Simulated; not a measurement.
# Si₄H₈O: a spread of methods and bases, part 2 of 2

Gaussian basis; the settings change from run to run. Earlier steps stand in the parts before.

### Step 8. CAM-B3LYP/def2-TZVPP

Set apart from the defaults: charge +1, multiplicity 2, a point charge of 0.50 e beside it, D3(BJ) dispersion, high accuracy.

in.yaml

```yaml
crystal:
  periodic: [false, false, false]
  atoms:
    - {symbol: Si, position_ang: [-1.821716, 0.961501, 0.509018]}
    - {symbol: Si, position_ang: [0.386295, 1.298725, -0.190086]}
    - {symbol: Si, position_ang: [1.524126, -0.694381, 0.236845]}
    - {symbol: O, position_ang: [0.540015, -1.884441, 0.810749]}
    - {symbol: Si, position_ang: [0.449807, -2.719718, -0.694028]}
    - {symbol: H, position_ang: [-1.825938, 0.719894, 1.975224]}
    - {symbol: H, position_ang: [-2.634005, 2.173495, 0.218267]}
    - {symbol: H, position_ang: [-2.413632, -0.204613, -0.191940]}
    - {symbol: H, position_ang: [0.480018, 1.636292, -1.635648]}
    - {symbol: H, position_ang: [1.015780, 2.402114, 0.589295]}
    - {symbol: H, position_ang: [2.825908, -0.634344, 0.946408]}
    - {symbol: H, position_ang: [-0.382114, -1.654670, -1.450451]}
    - {symbol: H, position_ang: [1.875955, -1.434557, -1.108950]}
basis:
  gaussian: {orbitals: def2-TZVPP, point_charges: [{charge: 0.50, position_ang: [7.643, -0.739, 0.886]}]}
total_charge: 1
magnetization: {spin_polarized: true, initial_magnetization: 1}
hamiltonian: {xc: {name: CAM-B3LYP}, dispersion: d3bj}
accuracy: high
output: {forces: true}
```

Started as:

```sh
dft run in.yaml --threads 4 --pin off --events-out ev --progress --plain --max-ram 10444MiB
```

The log of the run:

```text
Functional definition: CAM-B3LYP
  name "CAM-B3LYP"
  cite "Yanai, Tew & Handy, Chem. Phys. Lett. 393, 51 (2004) doi:10.1016/j.cplett.2004.06.011"
  cite "Iikura, Tsuneda, Yanai & Hirao, J. Chem. Phys. 115, 3540 (2001) doi:10.1063/1.1383587"
  cite "Becke, Phys. Rev. A 38, 3098 (1988) doi:10.1103/PhysRevA.38.3098"
  cite "Lee, Yang & Parr, Phys. Rev. B 37, 785 (1988) doi:10.1103/PhysRevB.37.785"
  cite "Vosko, Wilk & Nusair, Can. J. Phys. 58, 1200 (1980) doi:10.1139/p80-159"
  parameter alpha = 0.19
  parameter beta = 0.46
  parameter omega = 0.33/bohr
  parameter ac = 0.81
  # Exact exchange under (alpha + beta erf(omega r))/r, Becke's under what is left of 1/r.
  exchange = (1 - alpha - beta)*b88_x + beta*b88_x_sr(omega) + alpha*exact_x + beta*exact_x_lr(omega)
  correlation = (1 - ac)*vwn5_c + ac*lyp_c
5501 factors; integrals over basis functions are off by at most 4.1e-8 eV
815 factors; integrals over basis functions are off by at most 2.4e-9 eV
mean field evaluation 1: about -33668.6872 eV, gradient 5.6e1 eV
mean field evaluation 2: about -33610.0330 eV, gradient 1.2e2 eV
mean field evaluation 4: about -33679.9052 eV, gradient 3.0e0 eV
mean field evaluation 8: about -33680.1029 eV, gradient 4.2e-1 eV
mean field evaluation 16: about -33680.1058 eV, gradient 9.8e-3 eV
mean field evaluation 32: about -33680.1058 eV, gradient 5.3e-7 eV
mean field -33680.10584628 eV, -1237.7210606551 hartree, gradient 2.2e-8 eV, S^2 0.759292; 2 other end points of the search recorded, 0 dependent functions left out
the calculation of the forces begins
reference -33680.10587283 eV, -1237.7210616309 hartree; 36, 35 occupied and 275, 276 virtual orbitals, 5501 factors
Total energy: -33680.49076605 eV, -1237.7352061957 hartree
Atom 0 at    -1.821716     0.961501     0.509018 Å, force    -0.543390     0.180162     0.287202 eV/Å
Atom 1 at     0.386295     1.298725    -0.190086 Å, force    -0.211041     0.655641    -0.104155 eV/Å
Atom 2 at     1.524126    -0.694381     0.236845 Å, force     1.190862     1.610380     0.462329 eV/Å
Atom 3 at     0.540015    -1.884441     0.810749 Å, force    -0.581440    -2.302442    -1.827519 eV/Å
Atom 4 at     0.449807    -2.719718    -0.694028 Å, force    -0.047154     2.551709     1.841792 eV/Å
Atom 5 at    -1.825938     0.719894     1.975224 Å, force     0.098219    -0.053970    -0.212687 eV/Å
Atom 6 at    -2.634005     2.173495     0.218267 Å, force     0.249667    -0.183320    -0.043438 eV/Å
Atom 7 at    -2.413632    -0.204613    -0.191940 Å, force     0.162515     0.005993    -0.003031 eV/Å
Atom 8 at     0.480018     1.636292    -1.635648 Å, force     0.075683    -0.239762     0.129441 eV/Å
Atom 9 at     1.015780     2.402114     0.589295 Å, force     0.057077    -0.337263    -0.070373 eV/Å
Atom 10 at     2.825908    -0.634344     0.946408 Å, force    -0.171732    -0.281279    -0.153562 eV/Å
Atom 11 at    -0.382114    -1.654670    -1.450451 Å, force    -0.134173    -1.071750    -0.246887 eV/Å
Atom 12 at     1.875955    -1.434557    -1.108950 Å, force    -0.269787    -0.544755    -0.083868 eV/Å
Dipole moment:     0.258458    -1.036645    -0.619582 e Å
```

Wall time 30 s (4 threads of AMD EPYC 9B45, shared host); peak memory 4.2 GiB.

Largest force 3.147 eV/Å, ⟨S²⟩ 0.759.

### Step 9. PBE0-DH/aug-cc-pVTZ

in.yaml, as its differences from that of step 8:

```diff
@@ -17,7 +17,3 @@
 basis:
-  gaussian: {orbitals: def2-TZVPP, point_charges: [{charge: 0.50, position_ang: [7.643, -0.739, 0.886]}]}
-total_charge: 1
-magnetization: {spin_polarized: true, initial_magnetization: 1}
-hamiltonian: {xc: {name: CAM-B3LYP}, dispersion: d3bj}
-accuracy: high
-output: {forces: true}
+  gaussian: {orbitals: aug-cc-pVTZ}
+hamiltonian: {xc: {name: PBE0-DH}}
```

Same command.

The log of the run:

```text
Functional definition: PBE0-DH
  name "PBE0-DH"
  cite "Brémond & Adamo, J. Chem. Phys. 135, 024106 (2011) doi:10.1063/1.3604569"
  cite "Perdew, Burke & Ernzerhof, Phys. Rev. Lett. 77, 3865 (1996) doi:10.1103/PhysRevLett.77.3865"
  parameter a = 1/2
  parameter c = 1/8
  exchange = (1 - a)*pbe_x + a*exact_x
  correlation = (1 - c)*pbe_c + c*(mp2_os + mp2_ss)
2391 factors; integrals over basis functions are off by at most 1.6e-3 eV
mean field evaluation 1: about -33664.1775 eV, gradient 5.0e1 eV
mean field evaluation 2: about -33664.3635 eV, gradient 5.0e1 eV
mean field evaluation 4: about -33668.9756 eV, gradient 5.4e0 eV
mean field evaluation 8: about -33669.0525 eV, gradient 3.0e-1 eV
mean field evaluation 16: about -33669.0529 eV, gradient 1.9e-4 eV
mean field -33669.05288547 eV, -1237.3148718372 hartree, gradient 4.9e-6 eV, S^2 0.000000; 0 other end points of the search recorded, 0 dependent functions left out
21 core orbitals not correlated: weight in the atoms' cores, before any rotation towards them, 1.000 or more for the frozen orbitals, at most 0.000 for the correlated occupied ones
reference -33669.05292690 eV, -1237.3148733597 hartree; 15, 15 occupied and 394, 394 virtual orbitals, 2391 factors
second order -25.35030396 eV of doubles, -0.00000000 eV of singles
Total energy: -33672.22171489 eV, -1237.4313241706 hartree
```

It took 9.5 s on 4 threads of AMD EPYC 9B45, shared host; peak memory 2.7 GiB.

### Step 10. All runs side by side

```csv
level,charge,multiplicity,geometry,functions,energy (eV),time
wB97X/def2-mTZVPP,0,3,shaken,172,-33685.436,5.5 s
PBEsol/6-31G,-1,2,relaxed,77,-33596.790,1.2 s
B97/def2-SVPD,0,1,relaxed,183,-33671.413,3.2 s
B3LYP5/x2c-TZVPPall,-1,2,scaled,311,-33749.837,9 s
SPW92/cc-pVDZ,0,1,"relaxed, point charge",126,-33544.436,0.4 s
B2GP-PLYP/6-31G,0,1,relaxed,77,-33656.276,1.1 s
CAM-B3LYP/def2-TZVPP,1,2,"relaxed, point charge",311,-33680.491,30 s
PBE0-DH/aug-cc-pVTZ,0,1,relaxed,430,-33672.222,9.5 s
```

### Step 11. Outcome

What follows sums up all 2 parts.

| quantity | value |
| --- | --- |
| runs | 8 |
| quickest | SPW92/cc-pVDZ, 0.4 s |
| slowest | CAM-B3LYP/def2-TZVPP, 30 s |
| spread of total energies, same state and geometry | 15.9 eV |
| dipole, same state and geometry | 1.86 to 2.37 D |

What this shows: Run time spans a factor of 74, from SPW92/cc-pVDZ to CAM-B3LYP/def2-TZVPP. The jobs differ in tasks and options as well as level. The totals spread over 16 eV; they can't be compared across methods or bases. At the PBE0-D4/def2-TZVP geometry and in the same state, runs without warnings or point charges leave forces up to 4.14 eV/Å (B2GP-PLYP/6-31G).
